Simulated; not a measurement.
# CuO (P4_2/mcm): equation of state, part 2 of 4

How stiff is CuO (P4_2/mcm)? Energies and pressures are computed at volumes on both sides of the relaxed cell and fitted.

DFT PBE+U (U_eff = 4 eV on Cu 3d), scalar-relativistic, plane waves, PAW. The steps go on from the part before.

### Step 3. At 1.020 of the relaxed volume

input.yaml, as its differences from that of step 2:

```diff
@@ -2,5 +2,5 @@
   lattice:
-    - [0.0, 4.1444936999, 0.0]
-    - [3.7127641656, 0.0, 5.4853375807]
-    - [4.5305300905, 0.0, -4.8322202011]
+    - [0.0, 4.2001311268, 0.0]
+    - [3.7626058737, 0.0, 5.55897506]
+    - [4.5913498323, 0.0, -4.8970899579]
   atoms:
```

start.occupation_matrices holds the open shells' occupation matrices from the neighbouring geometry.

Run with:

```bash
$ dft run input.yaml --threads 8 --pin off --max-ram 22528MiB --backend cpu --events-out ev --progress --plain --runs-dir out
```

Standard output:

```text
Warning: 2 symmetry operations that the atoms keep within the bar at which the run's group was sought (crystal.symmetry.tolerance 1.0e-5, or twice it) were not taken beside the 2 unitary ones that the detection took (of a slab, those that keep its plane). If the more symmetric cell is meant, write the vectors of crystal.lattice to more decimals, or, with the positions in fractional coordinates, give it by lengths and angles (which lays the cell in the standard orientation, to which the deck's other Cartesian keys then refer), with the lengths that are meant to be equal typed equal, the angles likewise, and each angle that the symmetry fixes typed at its exact value (of a frozen-density pass: in the run whose state it reads). The detection then takes those 2 too, where the atoms keep them as a group. The lattice (crystal.lattice as typed, or as saved on a frozen-density pass laid at its state's geometry) misses each of them by more than the tolerance, the farthest off changing a squared length by the fraction 5.9e-5. The run does not impose them: its cell is that one, or, where this deck is also told that its lattice was moved onto its group, that cell laid onto the operations that were taken. If the cell is strained on purpose, what lies past the tolerance is rightly left out.
Warning: RAYON_NUM_THREADS=8 ignored (pool sized by the plan → 8); use --threads N
Cu: projections on atomic orbitals take those of the free atom [Ne] 3s2 3p6 3d10 4s1, of charge +0.00 (hamiltonian.pseudopotentials.projection_atoms); the dataset's partial waves leave at most 2.0e-6 of an orbital's norm unspanned inside its sphere
O: projections on atomic orbitals take those of the free atom [He] 2s2 2p4, of charge +0.00 (hamiltonian.pseudopotentials.projection_atoms); the dataset's partial waves leave at most 1.9e-8 of an orbital's norm unspanned inside its sphere
hamiltonian.hubbard.sites[].starting_ns: atoms 0, 1, 4, 5, 8, 9, 12, 13 take their starting occupation matrices from start.occupation_matrices, whose run converged (SHA-256 )
Engine: dft, aarch64-unknown-linux-gnu
Pseudopotentials: kind: paw
Pseudopotential: Cu, paw, valence charge 19, recommended cutoff 420 eV (normal), Cu.paw
Pseudopotential: O, paw, valence charge 6, recommended cutoff 420 eV (normal), O.paw
Functional definition: PBE
  parameter kappa = 0.804
  parameter beta = 0.06672455060314922
  exchange = pbe_x(kappa = kappa, mu = beta*pi^2/3)
  correlation = pbe_c(beta = beta)
Crystal: 16 atoms, lattice volume = 184.592 Å³
Basis set: ecut = 420 eV, 3577 PW (Γ), exchange–correlation on 60×90×90 points (8 copies of the dense FFT grid, shifted against one another)
Bands: 123, of which v1, the nominal top of the filled ones, is band 100 counted from 1 (99 counted from 0)
Symmetry: 2 space group operations
Space group: P2 (ITA 3), of the structure as read, at distance tolerance 5.7e-5 Å
Magnetic group: BNS 3.4 (UNI 11), of the structure as read, at distance tolerance 5.7e-5 Å
k-points: 100 of 288 (time reversal used)
Non-local potential: Cu, projectors of the file, l = 0: 3, l = 1: 2, l = 2: 3, l = 3: 1
Non-local potential: O, projectors of the file, l = 0: 2, l = 1: 2, l = 2: 1
PAW form: soft (Blöchl's): semilocal exchange-correlation on the pseudo side does not see the compensation charge
PAW one-centre angular grid: Cu, 590 points (default); XC on 64 Gauss nodes
PAW one-centre angular grid: O, 110 points (default); XC on 64 Gauss nodes
Initial density: superposition of atomic densities (chi_scale 0.1, normalization cell, long waves kept (reshape's long-wave potential 0.00 eV rms))
Starting moments: Σ|m| = 4.8 μB on 8 of 16 sites
Starting magnetic order: antiferromagnet; a translation exchanges its spin sublattices: spin-degenerate at every k-point
Initial wavefunctions: pseudopotential atomic-orbital guess
Functional: x = pbe(κ = 0.804, μ = 0.2195149727645171), c = pbe(β = 0.06672455060314922)
the translation (0, 0.5, 0.5) carries every atom to within crystal.symmetry.tolerance of an atom of its element with the starting moment reversed, but both spin channels are solved: the dense FFT box has an odd point count along it
iter 1 solved again at ethr=8.40e-4 eV; its pass at ethr=3.10e-3 eV (dr2=1.68e0 eV) is discarded
SCF iter   1: F=—  HF=-57521.991215 eV  |F-HF|=—  |Δ(HF+E_count)|=         —  Δρ=3.46e-2 (↑3.46e-2 ↓3.46e-2)  dr2=1.71e0  dr2_m=7.81e-1  M=-0.000 μB ∫|m|=4.473 μB  β_m=0.30  ethr=8.40e-4  ⟨swp⟩=2.2  Hψ=106797  notcnv=0
preconditioner: auto → Kerker (q_TF=auto, 2.765 Å⁻¹)  [metal: Δε(μ)=0.014 eV  Ē_g=12.596 eV  σ=0.050 eV  W_gap=0.15  n_scr=56 (ndim 8)  ℏωp=31.9 eV  f_vac=0.015  D(μ)=2.69/eV (n_scr^D=10)]
spin=Collinear: Kerker preconditioning applied to the charge; magnetization (m = ρ↑ − ρ↓) channel mixes plain (no charge-response kernel on spin).
SCF iter   2: F=—  HF=-57522.645918 eV  |F-HF|=—  |Δ(HF+E_count)|=   6.55e-1  Δρ=2.74e-2 (↑2.74e-2 ↓2.74e-2)  dr2=9.64e-1  dr2_m=4.61e-1  M=-0.000 μB ∫|m|=5.342 μB  β_m=1.00  ethr=8.40e-4  ⟨swp⟩=3.0  Hψ=39987  notcnv=0  defer=5
SCF iter   3: F=—  HF=-57523.184842 eV  |F-HF|=—  |Δ(HF+E_count)|=   5.39e-1  Δρ=1.78e-2 (↑1.78e-2 ↓1.78e-2)  dr2=6.84e-1  dr2_m=3.56e-2  M=-0.000 μB ∫|m|=5.833 μB  β_m=1.00  ethr=4.82e-4  ⟨swp⟩=3.0  Hψ=41722  notcnv=0  defer=3496
SCF iter   4: F=—  HF=-57523.769427 eV  |F-HF|=—  |Δ(HF+E_count)|=   5.85e-1  Δρ=3.74e-3 (↑3.74e-3 ↓3.74e-3)  dr2=3.29e-2  dr2_m=2.75e-3  M=-0.000 μB ∫|m|=5.868 μB  β_m=0.30  ethr=3.42e-4  ⟨swp⟩=3.0  Hψ=42764  notcnv=0  defer=3496
SCF iter   5: F=—  HF=-57523.863933 eV  |F-HF|=—  |Δ(HF+E_count)|=   9.45e-2  Δρ=3.56e-3 (↑3.56e-3 ↓3.56e-3)  dr2=4.45e-2  dr2_m=7.65e-3  M=-0.000 μB ∫|m|=6.031 μB  β_m=1.00  ethr=1.64e-5  ⟨swp⟩=2.0  Hψ=44024  notcnv=0  defer=3663
SCF iter   6: F=—  HF=-57523.936936 eV  |F-HF|=—  |Δ(HF+E_count)|=   7.30e-2  Δρ=5.92e-3 (↑5.91e-3 ↓5.92e-3)  dr2=1.45e-1  dr2_m=9.49e-3  M=-0.000 μB ∫|m|=5.922 μB  β_m=0.30  ethr=1.64e-5  ⟨swp⟩=2.0  Hψ=41828  notcnv=0  defer=3703
SCF iter   7: F=—  HF=-57523.959724 eV  |F-HF|=—  |Δ(HF+E_count)|=   2.28e-2  Δρ=1.66e-3 (↑1.66e-3 ↓1.66e-3)  dr2=1.07e-2  dr2_m=5.07e-4  M=-0.000 μB ∫|m|=6.041 μB  β_m=1.00  ethr=1.64e-5  ⟨swp⟩=2.5  Hψ=38410  notcnv=0  defer=3737
Mixer restart at iter 7: flushing history
SCF iter   8: F=—  HF=-57523.981173 eV  |F-HF|=—  |Δ(HF+E_count)|=         —  Δρ=1.02e-3 (↑1.02e-3 ↓1.02e-3)  dr2=4.04e-3  dr2_m=2.91e-4  M=-0.000 μB ∫|m|=6.072 μB  β_m=1.00  ethr=5.35e-6  ⟨swp⟩=1.0  Hψ=22072  notcnv=0  defer=3738
SCF iter   9: F=—  HF=-57523.992278 eV  |F-HF|=—  |Δ(HF+E_count)|=   1.11e-2  Δρ=7.11e-4 (↑7.11e-4 ↓7.11e-4)  dr2=2.12e-3  dr2_m=1.43e-4  M=-0.000 μB ∫|m|=6.093 μB  β_m=1.00  ethr=2.02e-6  ⟨swp⟩=1.0  Hψ=20932  notcnv=0  defer=3738
SCF iter  10: F=—  HF=-57523.997948 eV  |F-HF|=—  |Δ(HF+E_count)|=   5.67e-3  Δρ=3.06e-4 (↑3.06e-4 ↓3.06e-4)  dr2=4.42e-4  dr2_m=5.55e-5  M=-0.000 μB ∫|m|=6.106 μB  β_m=1.00  ethr=1.06e-6  ⟨swp⟩=2.0  Hψ=32762  notcnv=0  defer=3738
SCF iter  11: F=—  HF=-57524.001428 eV  |F-HF|=—  |Δ(HF+E_count)|=   3.48e-3  Δρ=4.53e-4 (↑4.52e-4 ↓4.53e-4)  dr2=4.99e-4  dr2_m=1.24e-4  M=-0.000 μB ∫|m|=6.125 μB  β_m=1.00  ethr=2.21e-7  ⟨swp⟩=2.0  Hψ=33282  notcnv=0  defer=3738
SCF iter  12: F=—  HF=-57524.003619 eV  |F-HF|=—  |Δ(HF+E_count)|=   2.19e-3  Δρ=3.37e-4 (↑3.37e-4 ↓3.37e-4)  dr2=4.91e-4  dr2_m=6.59e-5  M=-0.000 μB ∫|m|=6.138 μB  β_m=1.00  ethr=2.21e-7  ⟨swp⟩=2.2  Hψ=39627  notcnv=0  defer=3738
SCF iter  13: F=—  HF=-57524.004816 eV  |F-HF|=—  |Δ(HF+E_count)|=   1.20e-3  Δρ=1.30e-4 (↑1.29e-4 ↓1.30e-4)  dr2=7.16e-5  dr2_m=3.02e-6  M=-0.000 μB ∫|m|=6.141 μB  β_m=1.00  ethr=2.21e-7  ⟨swp⟩=2.0  Hψ=34424  notcnv=0  defer=3738
SCF iter  14: F=—  HF=-57524.005568 eV  |F-HF|=—  |Δ(HF+E_count)|=   7.52e-4  Δρ=1.14e-4 (↑1.14e-4 ↓1.14e-4)  dr2=3.34e-5  dr2_m=1.14e-5  M=-0.000 μB ∫|m|=6.148 μB  β_m=1.00  ethr=3.58e-8  ⟨swp⟩=2.0  Hψ=32966  notcnv=0  defer=3738
SCF iter  15: F=—  HF=-57524.005957 eV  |F-HF|=—  |Δ(HF+E_count)|=   3.90e-4  Δρ=7.16e-5 (↑7.15e-5 ↓7.16e-5)  dr2=7.19e-6  dr2_m=5.01e-6  M=-0.000 μB ∫|m|=6.152 μB  β_m=0.30  ethr=1.67e-8  ⟨swp⟩=2.0  Hψ=40858  notcnv=0  defer=3738
Mixer restart at iter 15: flushing history
spin-set hold released at iteration 15 (site moments' squared step at or under half its running peak, from the soft ceiling on): the magnetisation degrees of freedom join the quasi-Newton model from the next iteration; the mixer history was flushed
SCF iter  16: F=—  HF=-57524.006226 eV  |F-HF|=—  |Δ(HF+E_count)|=   2.69e-4  Δρ=1.13e-4 (↑1.13e-4 ↓1.13e-4)  dr2=1.17e-5  dr2_m=1.93e-5  M=-0.000 μB ∫|m|=6.156 μB  β_m=0.57  ethr=3.60e-9  ⟨swp⟩=2.0  Hψ=40862  notcnv=0  defer=3738
SCF iter  17: F=—  HF=-57524.006602 eV  |F-HF|=—  |Δ(HF+E_count)|=   3.75e-4  Δρ=1.05e-4 (↑1.04e-4 ↓1.05e-4)  dr2=1.15e-5  dr2_m=1.14e-5  M=0.000 μB ∫|m|=6.169 μB  β_m=0.68  ethr=3.60e-9  ⟨swp⟩=3.0  Hψ=48445  notcnv=0  defer=3738
SCF iter  18: F=—  HF=-57524.006625 eV  |F-HF|=—  |Δ(HF+E_count)|=   2.37e-5  Δρ=1.72e-4 (↑1.72e-4 ↓1.69e-4)  dr2=9.94e-5  dr2_m=1.81e-5  M=-0.000 μB ∫|m|=6.175 μB  β_m=0.60  ethr=3.60e-9  ⟨swp⟩=2.0  Hψ=40871  notcnv=0  defer=3738  recentre
SCF iter  19: F=—  HF=-57524.006607 eV  |F-HF|=—  |Δ(HF+E_count)|=   1.81e-5  Δρ=1.58e-5 (↑1.57e-5 ↓1.58e-5)  dr2=1.20e-6  dr2_m=1.73e-8  M=0.000 μB ∫|m|=6.174 μB  β_m=0.64  ethr=3.60e-9  ⟨swp⟩=2.0  Hψ=40870  notcnv=0  defer=3738
SCF iter  20: F=—  HF=-57524.006607 eV  |F-HF|=—  |Δ(HF+E_count)|=   1.80e-7  Δρ=1.27e-5 (↑1.19e-5 ↓1.27e-5)  dr2=4.07e-7  dr2_m=8.40e-8  M=-0.000 μB ∫|m|=6.174 μB  β_m=0.82  ethr=6.01e-10  ⟨swp⟩=2.0  Hψ=32856  notcnv=0  defer=3738
SCF iter  21: F=—  HF=-57524.006607 eV  |F-HF|=—  |Δ(HF+E_count)|=   4.21e-7  Δρ=9.26e-6 (↑9.26e-6 ↓7.10e-6)  dr2=3.16e-7  dr2_m=1.13e-8  M=0.000 μB ∫|m|=6.174 μB  β_m=0.89  ethr=2.04e-10  ⟨swp⟩=2.0  Hψ=34397  notcnv=0  defer=3738
SCF iter  22: F=—  HF=-57524.006607 eV  |F-HF|=—  |Δ(HF+E_count)|=   6.90e-9  Δρ=6.45e-6 (↑6.45e-6 ↓5.66e-6)  dr2=1.80e-7  dr2_m=5.75e-9  M=-0.000 μB ∫|m|=6.174 μB  β_m=0.72  ethr=1.58e-10  ⟨swp⟩=2.0  Hψ=34457  notcnv=0  defer=3738
SCF iter  23: F=-57524.006607 eV  HF=-57524.006607 eV  |F-HF|=2.68e-8  |Δ(HF+E_count)|=   2.86e-8  Δρ=3.30e-6 (↑1.82e-6 ↓3.30e-6)  dr2=3.37e-8  dr2_m=1.75e-9  M=0.000 μB ∫|m|=6.174 μB  ethr=5.00e-11  ⟨swp⟩=7.1  Hψ=100027  notcnv=0
SCF 1 converged in 23 iterations: F = -57524.006607 eV  dr2 = 3.37e-8
relax step   1: F+E_penalty+E_count = -57524.00660740 eV  Δ(F+E_penalty+E_count) = +0.000e0 eV  max|allowed force component| = 7.529e-4 eV/Å  Δτ_max = 0.0000 Å  P = -2.752 GPa  Ω = 184.592 Å³  fix = [volume]  reactions: volume -2.752 GPa  (23 SCF iters, dr2 threshold 1.00e-7 eV, accepted)
[... 18 lines left out ...]
relax step   2: F+E_penalty+E_count = -57524.00938065 eV  Δ(F+E_penalty+E_count) = -2.773e-3 eV  max|allowed force component| = 3.659e-4 eV/Å  Δτ_max = 0.0000 Å  P = -2.552 GPa  Ω = 184.592 Å³  energy of the carried Pulay correction = +9.601e-5 eV  fix = [volume]  reactions: volume -2.552 GPa  (9 SCF iters, dr2 threshold 1.44e-6 eV, accepted)
[... 19 lines left out ...]
relax step   3: F+E_penalty+E_count = -57524.00947354 eV  Δ(F+E_penalty+E_count) = -9.289e-5 eV  max|allowed force component| = 2.420e-4 eV/Å  Δτ_max = 0.0000 Å  P = -2.515 GPa  Ω = 184.592 Å³  energy of the carried Pulay correction = +1.150e-4 eV  fix = [volume]  reactions: volume -2.515 GPa  (12 SCF iters, dr2 threshold 3.84e-8 eV, accepted)
[... 19 lines left out ...]
relax step   4: F+E_penalty+E_count = -57524.00947519 eV  Δ(F+E_penalty+E_count) = -1.646e-6 eV  max|allowed force component| = 1.313e-4 eV/Å  Δτ_max = 0.0000 Å  P = -2.516 GPa  Ω = 184.592 Å³  energy of the carried Pulay correction = +1.147e-4 eV  fix = [volume]  reactions: volume -2.516 GPa  (13 SCF iters, accepted)
[... 12 lines left out ...]
relax step   5: F+E_penalty+E_count = -57524.00949661 eV  Δ(F+E_penalty+E_count) = -2.142e-5 eV  max|allowed force component| = 1.372e-4 eV/Å  Δτ_max = 0.0000 Å  P = -2.515 GPa  Ω = 184.592 Å³  fix = [volume]  reactions: volume -2.515 GPa  stress off target by 2.51e-2 GPa on what of the cell is left free  SCF on the basis re-selected at this cell (its energy is not comparable with the rows above)  (7 SCF iters)
basis re-selected at this cell: Δ(F+E_penalty+E_count) = -2.142e-5 eV, ΔP = +0.001 GPa vs the last step (what re-selecting the basis moved, of the pressure what is left beyond the Pulay correction that the steps carried, after the strain that the cell walked since its last selection, with what the two solves' SCF thresholds leave and, on support functions, any second-order correction that the steps lacked; it is no measure of the basis error at this ecutwfc). This SCF's stress stands 2.51e-2 GPa from its target on what of the cell is left free (relax.cell.stress_tol is 1.00e-1 GPa) and its largest allowed force component is 1.37e-4 eV/Å (relax.f_tol is 1.00e-2 eV/Å): within both
SCF converged after 7 iterations
Stability not checked: this state was not tested for a lower state beside it, because at the end of the SCF the Hubbard occupations were still held fixed (held_rows; see scf.lower_state_search)
Magnetization: 0.0000 μB (100.0000 up, 100.0000 down)
Absolute magnetization: 6.1167 μB (∫|ρ↑−ρ↓|, with the PAW one-centre terms)
Spin contamination: 3.2440 ħ² per cell (⟨S²⟩ above its minimum at these occupations)
Per-site moments (μB) at R_I (Å): [(0.5426956871049023, 0.8134346114879887), (0.54269353491316, 0.8134341886464923), (3.6507620011852354e-7, 0.8165736699561331), (-1.2336967647523038e-6, 0.8186802327765448), (-0.5426937400928663, 0.8134342125388835), (-0.5426959601627362, 0.8134345883922605), (-0.2863248688518929, 0.8134342125388827), (1.6133722723504755e-7, 0.815548684876047), (-0.5426959601627369, 0.8134345883922606), (-0.5426937400928659, 0.8134342125388827), (3.650762003452739e-7, 0.8165736699561326), (1.3951209729191722e-6, 0.8186799885699052), (0.5426935349131612, 0.8134341886464923), (0.5426956871049017, 0.8134346114879887), (0.2863249087500542, 0.8134341886464923), (1.6133722705769998e-7, 0.815548684876046)]
Free energy (F): -57524.009497 eV
Harris-Foulkes:  -57524.009497 eV  (|F-HF|=2.91e-11)
Internal energy: -57524.009355 eV  (E = F + TS)
E sigma→0 (E₀):  -57524.009426 eV
Entropy (-TS):   -0.000142 eV (-0.009 meV/atom)
Fermi energy:    9.800152 eV
--- Per-component energies (eV) ---
  E_band       = -3962.755189
  E_kinetic    = 3758.785912
  E_local      = -41192.967608  (includes V_loc(G=0)·N_el)
  E_nonlocal   = 3504.641885
  E_hartree    = 17814.877573
  E_xc         = -1289.881533
  E_vxc        = -1655.118637  (∫ρ·V_xc dr)
  E_hubbard    = 5.433859  (on-site DFT+U / exact-exchange correction)
  E_vhub       = -139.421709  (the Hubbard potential's part of the band-sum identity)
  E_paw        = -14551.865633  (= ΣΔE_a)
  E_vpaw       = -3868.452128  (= ΣTr[D̂ρ^β])
  E_aug_tail   = 0.022567  (compensation charges beyond the density's cutoff)
  E_ewald      = -25573.056375
  E_smearing   = -0.000142  (= −TS)
  E_closure    = -0.000000  (closes the sum)
  Σ components = -57524.009497   (vs F -57524.009497, Δ=0.00e0)
  E_U(N_0), held occupations = 5.433844936 eV
--- Specified on-site occupations, and those of the state reported ---
  electrons in the specified blocks: 75.1217 specified, 75.1447 found
  site 0 (l=d) ↓: largest change of an orbital's occupation 0.0012; electrons 4.4443 specified, 4.4462 found; spectral distance 0.0012
  site 8 (l=d) ↑: largest change of an orbital's occupation 0.0012; electrons 4.4443 specified, 4.4462 found; spectral distance 0.0012
  site 13 (l=d) ↓: largest change of an orbital's occupation 0.0012; electrons 4.4443 specified, 4.4462 found; spectral distance 0.0012
  site 5 (l=d) ↑: largest change of an orbital's occupation 0.0012; electrons 4.4443 specified, 4.4462 found; spectral distance 0.0012
  site 1 (l=d) ↓: largest change of an orbital's occupation 0.0012; electrons 4.4443 specified, 4.4462 found; spectral distance 0.0012
  site 9 (l=d) ↑: largest change of an orbital's occupation 0.0012; electrons 4.4443 specified, 4.4462 found; spectral distance 0.0012
  site 12 (l=d) ↓: largest change of an orbital's occupation 0.0012; electrons 4.4443 specified, 4.4462 found; spectral distance 0.0012
  site 4 (l=d) ↑: largest change of an orbital's occupation 0.0012; electrons 4.4443 specified, 4.4462 found; spectral distance 0.0012
  and 8 further, of a largest change up to 0.0006
--- Forces (eV/Å), atoms counted from 1 ---
  atom   1  Cu    -0.00001853    -0.00003100     0.00013133
  atom   2  Cu    -0.00000186     0.00002561    -0.00013247
  atom   3  O     -0.00000834     0.00002418    -0.00000124
  atom   4  O     -0.00000000    -0.00001239     0.00000000
  atom   5  Cu     0.00000902     0.00002609     0.00013722
  atom   6  Cu     0.00002608    -0.00003149    -0.00013475
  atom   7  O      0.00000000     0.00001529    -0.00000000
  atom   8  O     -0.00000019    -0.00001937     0.00000927
  atom   9  Cu    -0.00002608    -0.00003149     0.00013475
  atom  10  Cu    -0.00000902     0.00002609    -0.00013722
  atom  11  O      0.00000834     0.00002418     0.00000124
  atom  12  O     -0.00000000    -0.00000522     0.00000000
  atom  13  Cu     0.00000186     0.00002561     0.00013247
  atom  14  Cu     0.00001853    -0.00003100    -0.00013133
  atom  15  O      0.00000000     0.00001430    -0.00000000
  atom  16  O      0.00000019    -0.00001937    -0.00000927
  max |Σ_I F_I| component: 4.66e-9 eV/Å
--- Stress (GPa, compression-positive) ---
       -2.512496       0.000000       0.002340
        0.000000      -2.492922      -0.000000
        0.002340      -0.000000      -2.540000
  P = ⅓ Tr σ = -2.5151 GPa (-25.151 kbar)
--- Band table (eV; the first three rows and the last of 200) ---
  k-point 0 ↑: bands = ["-102.9071", "-102.9069", "-102.9066", "-102.9066", "-102.1785", "-102.1782", "-102.1779", "-102.1779", "-60.5540", "-60.5524", "-60.5491", "-60.5486", "-60.5386", "-60.5369", "-60.5369", "-60.5364", "-59.7080", "-59.7074", "-59.7041", "-59.7041", "-59.6268", "-59.6256", "-59.6214", "-59.6213", "-59.6155", "-59.6135", "-59.6135", "-59.6132", "-59.4416", "-59.4410", "-59.4377", "-59.4376", "-9.2478", "-8.4732", "-8.3239", "-8.2813", "-8.2681", "-8.0958", "-7.9206", "-7.7299", "1.9298", "3.0835", "3.1036", "3.1073", "3.1372", "3.1668", "3.4952", "4.3355", "4.3769", "4.3831", "4.3994", "4.4959", "4.5918", "4.6521", "4.7050", "4.7541", "4.7618", "4.7739", "4.8135", "4.8926", "5.0302", "5.1111", "5.2882", "5.4500", "5.4752", "5.5889", "5.5889", "5.6514", "5.6615", "5.7096", "5.7384", "5.7411", "5.8426", "5.9336", "5.9361", "5.9365", "5.9526", "6.1163", "6.1361", "6.2095", "6.2716", "6.3837", "6.7717", "6.8010", "6.9405", "6.9525", "6.9747", "7.0238", "7.0542", "7.3372", "7.4274", "7.4501", "7.4636", "7.5634", "7.7678", "7.7791", "7.9694", "8.8840", "8.9048", "8.9503", "9.8332", "10.8779", "10.8938", "11.2105", "11.3214", "12.3963", "14.8808", "14.8824", "14.8885", "14.9024", "16.1811", "17.1994", "17.2185", "19.6373", "19.6856", "20.8931", "21.2537", "21.2581", "21.2659", "21.2724", "21.7721", "21.8187", "22.0863"]
[... 3 lines left out ...]
Occupation matrices written to <dir>
--- Relaxed structure (4 steps of the walk, 4 accepted, 1 SCFs on fresh bases) ---
  F+E_penalty+E_count = -57524.00949661 eV   max|allowed force component| = 1.372e-4 eV/Å   (the final SCF, on the basis selected at the relaxed cell)
  cell:  # Å, volume = 184.5916 Å³
    - [0.0, 4.21100567986968, 0.0]
    - [3.7710960764471344, 0.0, 5.537648396125799]
    - [4.596311397568284, 0.0, -4.8746484706680135]
  atoms:
    - { symbol: Cu, position: [0.2509990574368897, 0.1250201077055478, 0.12427791092679476] }
    - { symbol: Cu, position: [-0.25099893824288977, 0.3742779535887047, -0.12497982763892086] }
    - { symbol: O, position: [-5.807478256828123e-6, 0.37500007460770857, 0.1250000667127827] }
    - { symbol: O, position: [5.168920124950741e-6, 0.625, -0.12500000000000006] }
    - { symbol: Cu, position: [0.7490008811034278, 0.37572195855785306, 0.3749797262088006] }
    - { symbol: Cu, position: [0.250999216971554, 0.624979794348005, 0.12572199944857781] }
    - { symbol: O, position: [0.49999479434582744, 0.625, 0.375] }
    - { symbol: O, position: [0.5000057461517718, 0.8749999281843048, 0.12500005441678486] }
    - { symbol: Cu, position: [0.250999216971554, 0.6250202056519949, 0.6242780005514221] }
    - { symbol: Cu, position: [-0.25099911889657217, 0.8742780414421467, 0.37502027379119945] }
    - { symbol: O, position: [-5.807478256828123e-6, 0.8749999253922911, 0.6249999332872173] }
    - { symbol: O, position: [4.891205726150922e-6, 1.1249999999999998, 0.37499999999999994] }
    - { symbol: Cu, position: [0.7490010617571102, 0.8757220464112953, 0.8749798276389207] }
    - { symbol: Cu, position: [0.2509990574368897, 1.1249798922944518, 0.6257220890732051] }
    - { symbol: O, position: [0.4999948335433284, 1.125, 0.875] }
    - { symbol: O, position: [0.5000057461517718, 1.375000071815695, 0.6249999455832149] }
--- Löwdin populations: 16 sites ---
  site symbol       q [e]    m [muB]
     0     Cu     17.9809     0.4843
     1     Cu     17.9809     0.4843
     2      O      6.9112     0.0000
     3      O      6.9012    -0.0000
     4     Cu     17.9809    -0.4843
     5     Cu     17.9809    -0.4843
     6      O      6.9116    -0.3728
     7      O      6.9100     0.0000
     8     Cu     17.9809    -0.4843
     9     Cu     17.9809    -0.4843
    10      O      6.9112     0.0000
    11      O      6.9012     0.0000
    12     Cu     17.9809     0.4843
    13     Cu     17.9809     0.4843
    14      O      6.9116     0.3728
    15      O      6.9100     0.0000
  spilling = 0.004426 (of n_electrons = 200.000000)
```

Wall time 10 min (8 threads of Arm Neoverse V2, shared host); peak memory 3.9 GiB.

The steps of the relaxation:

| step | energy from step 1 (meV/atom) | largest force component (eV/Å) | pressure (GPa) | volume (Å³/atom) |
| --- | --- | --- | --- | --- |
| 1 | 0.0 | 0.001 | -2.75 | 11.537 |
| 2 | -0.2 | 0.000 | -2.55 | 11.537 |
| 3 | -0.2 | 0.000 | -2.52 | 11.537 |
| 4 | -0.2 | 0.000 | -2.52 | 11.537 |
| 5 | -0.2 | 0.000 | -2.52 | 11.537 |

Step 1 is the start. Step 5 repeats the geometry before it on a plane-wave basis chosen anew for the final cell, which leaves the energy as it was. The run keeps the 2 symmetry operations that it found, so it can't reach a distortion that breaks them.

Read off: volume 11.537 Å³/atom, pressure -2.52 GPa, mesh gap 0.07 eV, moments in the atoms' spheres Cu 0.54, -0.54; O -0.29, 0.29 μB.

[end of part 2 of 4]
